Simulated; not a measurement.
# BaWO4: one candidate structure

Where does BaWO4 go from the start given, structure listed in a database for this formula (C2/c, No. 15)?

Program: an electronic-structure code. Level of theory: DFT PBE, scalar-relativistic, plane waves, PAW. These are calculated values, not measurements.

## Step 1: Starting point

Symmetry: C2/c, No. 15, monoclinic system. Conventional cell: a = 8.123 Å, b = 12.732 Å, c = 5.708 Å, α = 90.00°, β = 134.60°, γ = 90.00°. Ba (site symmetry 2) has 8 O at 2.79 to 2.80 Å in its first shell of neighbours. W (site symmetry 2) has 4 O at 1.82 to 1.83 Å in its first shell of neighbours. O (site symmetry 1) is surrounded by 1 W at 1.82 Å. O (site symmetry 1) is surrounded by 1 W at 1.83 Å.

Cell or atoms stand a little off a more symmetric structure (I4_1/a at a tolerance of 0.3 Å), so results at this geometry aren't those of that ideal crystal.

Structure file:

```xyz
12
Lattice="4.0615 -6.3660 0.0000 4.0615 6.3660 0.0000 -4.0081 0.0000 4.0644" Properties=species:S:1:pos:R:3 pbc="T T T"
Ba    1.0555   -4.7580    3.0483
Ba    3.0595    4.7580    1.0161
W     1.0555    1.5411    3.0483
W     3.0595   -1.5411    1.0161
O     1.6030   -2.5658    1.3898
O     4.5160   -2.5658    0.6424
O     2.5120    2.5658    2.6746
O    -0.4011    2.5658    3.4220
O     0.6890    0.5486    1.5594
O     5.4300    0.5486    0.4728
O     3.4259   -0.5486    2.5050
O    -1.3150   -0.5486    3.5916
```

## Step 2: A first look at the start

Contents of input.yaml:

```yaml
crystal:
  lattice:
    - [4.0614990892, -6.365982, 0.0]
    - [4.0614990892, 6.365982, 0.0]
    - [-4.0080547132, 0.0, 4.0643706322]
  atoms:
    - { symbol: Ba, position: [0.873702, 0.126298, 0.75] }
    - { symbol: Ba, position: [0.126298, 0.873702, 0.25] }
    - { symbol: W, position: [0.378957, 0.621043, 0.75] }
    - { symbol: W, position: [0.621043, 0.378957, 0.25] }
    - { symbol: O, position: [0.567584, 0.164534, 0.341947] }
    - { symbol: O, position: [0.835466, 0.432416, 0.158053] }
    - { symbol: O, position: [0.432416, 0.835466, 0.658053] }
    - { symbol: O, position: [0.164534, 0.567584, 0.841947] }
    - { symbol: O, position: [0.231046, 0.317223, 0.383674] }
    - { symbol: O, position: [0.682777, 0.768954, 0.116326] }
    - { symbol: O, position: [0.768954, 0.682777, 0.616326] }
    - { symbol: O, position: [0.317223, 0.231046, 0.883674] }
basis:
  ecutwfc: 420
kpoints:
  mp_grid: { grid: [4, 4, 4] }
hamiltonian:
  xc: pbe
scf:
  occupations: { method: gaussian, width: 0.1 }
  lower_state_search: "off"
output:
  forces: true
  stress: true
  eigenvalues: true
```

Launch:

```console
dft run input.yaml --threads 1 --pin off --max-ram 2560MiB --backend cpu --events-out ev --progress --plain --runs-dir out
```

Log:

```text
Warning: RAYON_NUM_THREADS=1 ignored (pool sized by the plan → 1); use --threads N
Engine: dft, aarch64-unknown-linux-gnu
Pseudopotentials: kind: paw
Pseudopotential: Ba, paw, valence charge 10, recommended cutoff 420 eV (normal), Ba.paw
Pseudopotential: W, paw, valence charge 14, recommended cutoff 420 eV (normal), W.paw
Pseudopotential: O, paw, valence charge 6, recommended cutoff 420 eV (normal), O.paw
Functional definition: PBE
  parameter kappa = 0.804
  parameter beta = 0.06672455060314922
  exchange = pbe_x(kappa = kappa, mu = beta*pi^2/3)
  correlation = pbe_c(beta = beta)
Crystal: 12 atoms, lattice volume = 210.172 Å³
Basis set: ecut = 420 eV, 4153 PW (Γ), exchange–correlation on 108×108×80 points (8 copies of the dense FFT grid, shifted against one another)
Bands: 60, of which v1, the nominal top of the filled ones, is band 48 counted from 1 (47 counted from 0)
Symmetry: 4 space group operations
Space group: C2/c (ITA 15), of the structure as read, at distance tolerance 5.9e-5 Å
k-points: 24 of 64
Non-local potential: Ba, projectors of the file, l = 0: 3, l = 1: 2, l = 2: 2, l = 3: 2
Non-local potential: W, projectors of the file, l = 0: 3, l = 1: 2, l = 2: 2, l = 3: 1
Non-local potential: O, projectors of the file, l = 0: 2, l = 1: 2, l = 2: 1
PAW form: soft (Blöchl's): semilocal exchange-correlation on the pseudo side does not see the compensation charge
PAW one-centre angular grid: Ba, 194 points (default); XC on 64 Gauss nodes
PAW one-centre angular grid: W, 590 points (default); XC on 64 Gauss nodes
PAW one-centre angular grid: O, 110 points (default); XC on 64 Gauss nodes
Initial density: superposition of atomic densities (neutral atoms: chi_scale 0, normalization atom), corrected by the library's trained network
Initial wavefunctions: pseudopotential atomic-orbital guess
Functional: x = pbe(κ = 0.804, μ = 0.2195149727645171), c = pbe(β = 0.06672455060314922)
SCF iter   1: F=—  HF=-37220.537437 eV  |F-HF|=—  |Δ(HF+E_count)|=         —  Δρ=1.22e-3  dr2=2.93e-3  ethr=1.77e-3  ⟨swp⟩=8.1  Hψ=6462  notcnv=0
preconditioner: auto → Resta (q_TF=auto, 2.394 Å⁻¹)  ε∞=4.5  [insulator: Δε(μ)=4.388 eV  Ē_g=11.941 eV  σ=0.100 eV  W_gap=1.00  n_scr=40 (ndim 8)  ℏωp=22.3 eV  f_vac=0.071  D(μ)=0.00/eV (n_scr^D=0)  ε∞_Penn≈4.5]
SCF iter   2: F=—  HF=-37220.539137 eV  |F-HF|=—  |Δ(HF+E_count)|=   1.70e-3  Δρ=7.66e-4  dr2=7.62e-4  ethr=3.06e-6  ⟨swp⟩=2.0  Hψ=2810  notcnv=0
SCF iter   3: F=—  HF=-37220.539561 eV  |F-HF|=—  |Δ(HF+E_count)|=   4.23e-4  Δρ=3.42e-4  dr2=2.48e-4  ethr=7.94e-7  ⟨swp⟩=2.0  Hψ=1824  notcnv=0
automatic band count: iteration 3 solves 58 bands in place of 60: the levels show a gap, and the empty bands left out lie too high to hold charge; the band table lists the bands solved (type scf.n_extra_bands for more)
SCF iter   4: F=—  HF=-37220.539809 eV  |F-HF|=—  |Δ(HF+E_count)|=   2.48e-4  Δρ=1.12e-4  dr2=1.87e-5  ethr=2.58e-7  ⟨swp⟩=2.2  Hψ=1928  notcnv=0
SCF iter   5: F=—  HF=-37220.539720 eV  |F-HF|=—  |Δ(HF+E_count)|=   8.92e-5  Δρ=4.29e-5  dr2=5.39e-6  ethr=1.95e-8  ⟨swp⟩=2.0  Hψ=2219  notcnv=0
SCF iter   6: F=—  HF=-37220.539722 eV  |F-HF|=—  |Δ(HF+E_count)|=   2.35e-6  Δρ=2.70e-5  dr2=1.68e-6  ethr=5.61e-9  ⟨swp⟩=2.2  Hψ=2046  notcnv=0
SCF iter   7: F=-37220.539722 eV  HF=-37220.539722 eV  |F-HF|=8.99e-8  |Δ(HF+E_count)|=   1.56e-7  Δρ=6.12e-6  dr2=7.32e-8  ethr=1.04e-10  ⟨swp⟩=9.5  Hψ=7113  notcnv=0
SCF 1 converged in 7 iterations: F = -37220.539722 eV  dr2 = 7.32e-8
SCF converged after 7 iterations
Free energy (F): -37220.539722 eV
Harris-Foulkes:  -37220.539722 eV  (|F-HF|=8.99e-8)
Internal energy: -37220.539722 eV  (E = F + TS)
E sigma→0 (E₀):  -37220.539722 eV
Fermi energy:    7.773038 eV
--- Per-component energies (eV) ---
  E_band       = -766.933900
  E_kinetic    = 2617.723131
  E_local      = -6782.858886  (includes V_loc(G=0)·N_el)
  E_nonlocal   = 495.141185
  E_hartree    = 2499.571491
  E_xc         = -1455.364037
  E_vxc        = -1494.241230  (∫ρ·V_xc dr)
  E_paw        = -28837.052666  (= ΣΔE_a)
  E_vpaw       = -601.866029  (= ΣTr[D̂ρ^β])
  E_aug_tail   = 0.019361  (compensation charges beyond the density's cutoff)
  E_ewald      = -5757.719302
  E_smearing   = -0.000000  (= −TS)
  E_closure    = -0.000000  (closes the sum)
  Σ components = -37220.539722   (vs F -37220.539722, Δ=0.00e0)
--- Forces (eV/Å), atoms counted from 1 ---
  atom   1  Ba     0.00000000    -0.02999504     0.00000000
  atom   2  Ba     0.00000000     0.02999504    -0.00000000
  atom   3  W      0.00000000     0.03362469     0.00000000
  atom   4  W      0.00000000    -0.03362469    -0.00000000
  atom   5  O      0.82417666     0.53363159    -0.13701041
  atom   6  O     -0.82417666     0.53363159     0.13701041
  atom   7  O     -0.82417666    -0.53363159     0.13701041
  atom   8  O      0.82417666    -0.53363159    -0.13701041
  atom   9  O      0.09051503     0.57385240     0.90205712
  atom  10  O     -0.09051503     0.57385240    -0.90205712
  atom  11  O     -0.09051503    -0.57385240    -0.90205712
  atom  12  O      0.09051503    -0.57385240     0.90205712
  max |Σ_I F_I| component: 2.22e-16 eV/Å
--- Stress (GPa, compression-positive) ---
       -4.434849       0.000000      -0.080019
        0.000000      -3.629464       0.000000
       -0.080020       0.000000      -4.790173
  P = ⅓ Tr σ = -4.2848 GPa (-42.848 kbar)
--- Band table (eV; the first three rows and the last of 24) ---
  k-point 0: bands = ["-67.7781", "-67.7779", "-32.1550", "-32.1530", "-32.1468", "-32.1402", "-32.1401", "-32.1388", "-18.8820", "-18.8093", "-10.8551", "-10.4786", "-10.3885", "-10.2459", "-10.2125", "-10.1952", "-10.1615", "-10.1082", "-4.1472", "-4.1431", "-4.1318", "-3.9510", "-3.9498", "-3.9299", "2.0618", "2.1777", "2.2238", "2.3446", "2.4101", "2.6617", "2.8164", "2.8327", "2.8386", "2.8456", "2.9120", "3.0767", "4.2410", "4.2746", "4.3549", "4.6881", "4.7634", "4.7811", "4.8259", "5.0427", "5.1141", "5.2964", "5.5407", "5.5847", "9.9736", "10.2508", "10.3830", "10.5091", "10.9646", "11.3798", "11.5044", "11.8248", "11.8513", "11.9013"]
  k-point 1: bands = ["-67.7780", "-67.7780", "-32.1549", "-32.1537", "-32.1454", "-32.1409", "-32.1400", "-32.1391", "-18.8697", "-18.8191", "-10.8590", "-10.5510", "-10.3308", "-10.2576", "-10.2488", "-10.1775", "-10.1495", "-10.0822", "-4.1444", "-4.1159", "-4.1100", "-3.9830", "-3.9505", "-3.9432", "2.0215", "2.1311", "2.2670", "2.4003", "2.4977", "2.6307", "2.6723", "2.8119", "2.9080", "2.9247", "2.9611", "3.2381", "4.0341", "4.2326", "4.3305", "4.6096", "4.8045", "4.8887", "4.8929", "5.1326", "5.2127", "5.2134", "5.2613", "5.4710", "10.1126", "10.2686", "10.3733", "10.6069", "11.3325", "11.3804", "11.6996", "11.9456", "11.9730", "12.2178"]
  k-point 2: bands = ["-67.7780", "-67.7780", "-32.1545", "-32.1545", "-32.1429", "-32.1429", "-32.1396", "-32.1396", "-18.8437", "-18.8437", "-10.7078", "-10.7078", "-10.2772", "-10.2772", "-10.1868", "-10.1868", "-10.1634", "-10.1634", "-4.1218", "-4.1218", "-4.0635", "-4.0635", "-3.9585", "-3.9585", "2.1985", "2.1985", "2.3510", "2.3510", "2.5552", "2.5552", "2.7545", "2.7545", "2.9414", "2.9414", "3.1096", "3.1096", "4.1131", "4.1131", "4.3816", "4.3816", "4.8390", "4.8390", "5.0117", "5.0117", "5.2568", "5.2568", "5.3006", "5.3006", "10.0860", "10.0860", "10.5296", "10.5296", "11.3969", "11.3969", "11.6494", "11.6494", "12.3179", "12.3179"]
  k-point 23: bands = ["-67.7780", "-67.7780", "-32.1541", "-32.1541", "-32.1444", "-32.1444", "-32.1385", "-32.1385", "-18.8437", "-18.8437", "-10.7073", "-10.7073", "-10.2516", "-10.2516", "-10.2114", "-10.2114", "-10.1658", "-10.1658", "-4.1209", "-4.1209", "-4.0529", "-4.0529", "-3.9667", "-3.9667", "2.1929", "2.1929", "2.3238", "2.3238", "2.6018", "2.6018", "2.7646", "2.7646", "2.9276", "2.9276", "3.1101", "3.1101", "4.0693", "4.0693", "4.3403", "4.3403", "4.8798", "4.8798", "5.0104", "5.0104", "5.2815", "5.2815", "5.3131", "5.3131", "10.0947", "10.0947", "10.5190", "10.5190", "11.4066", "11.4066", "11.7150", "11.7150", "12.2659", "12.2659"]
```

Wall time 22 s (1 thread of Arm Neoverse V1, shared host); peak memory 0.59 GiB.

From the probe: pressure -4.3 GPa, largest force 1.07 eV/Å, gap on this mesh 4.38 eV. With stress or forces this large, a rough relaxation on a coarse mesh goes ahead of the careful one.

(Part 1 of 3 ends here.)
